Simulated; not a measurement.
## TaB2Mo under changes of volume

One of the cells (10.779 Å³/atom); the others are scaled copies at fixed shape and fractional positions:

```
CELL_PARAMETERS angstrom
3.12205 0.00000 0.00000
0.00000 1.61160 4.28445
0.00000 -1.61160 4.28445
ATOMIC_POSITIONS crystal
Ta 0.00000 0.14600 0.14600
Mo 0.50000 0.85565 0.85565
B 0.00000 0.43972 0.43972
B 0.50000 0.55863 0.55863
```

The cell comes from a database or a generator and needn't be the stable form of this composition.

| Quantity | Value |
| --- | --- |
| Program | unnamed code |
| Functional | LDA |
| Potentials or basis | built-in PAW |
| Cutoff | 420 eV (not typed: the program's choice for these potentials) |
| k mesh | 9 × 9 × 9 |
| Occupations | fermi-dirac, width 0.05 eV |
| Spin | no spin polarisation |

| volume (Å³/atom) | energy over the lowest point (meV/atom) | pressure (GPa) | largest force (eV/Å) |
| --- | --- | --- | --- |
| 10.132 | 8.57 | 10.2 | 0.193 |
| 10.347 | 0.00 | 2.7 | 0.115 |
| 10.563 | 0.98 | -4.0 | 0.046 |
| 10.779 | 10.55 | -10.1 | 0.062 |
| 10.994 | 27.87 | -15.5 | 0.086 |
| 11.210 | ? | ? | ? |
| 11.425 | 82.68 | -24.8 | 0.194 |

Q: What does the run at 11.210 Å³/atom give?

A: Energy over the lowest point 52.14 meV/atom; pressure -20.4 GPa; largest force 0.141 eV/Å.

Worked out: A Birch-Murnaghan fit of order 3 (a polynomial in V^(-2/3)) to the other rows has its minimum at 10.43 Å³/atom with B0 = V·E''(V) = 330 GPa and B' = 4.1 at fixed shape and positions, which overstates the stiffness. It gives 52.20 meV/atom at 11.210 Å³/atom, against the run's 52.14, and -dE/dV = -20.5 GPa, against -20.4.

Energies are extrapolated to zero smearing.

Caveats: the PAW data sets come from PBE, with cores solved anew for the run's functional, which leaves a small shift of forces and pressure.

Time and hardware: 7 timed runs behind this (LDA single point; inputs of 4 atoms) needed 4.3 to 7 s of wall time each (median 5 s), on 2 threads of Arm Neoverse V2. Launch command: `dft run input.yaml --threads 2 --pin off --max-ram 5632MiB --backend cpu --events-out ev --progress --plain --runs-dir out`. The hosts were shared, and the program was a development build.
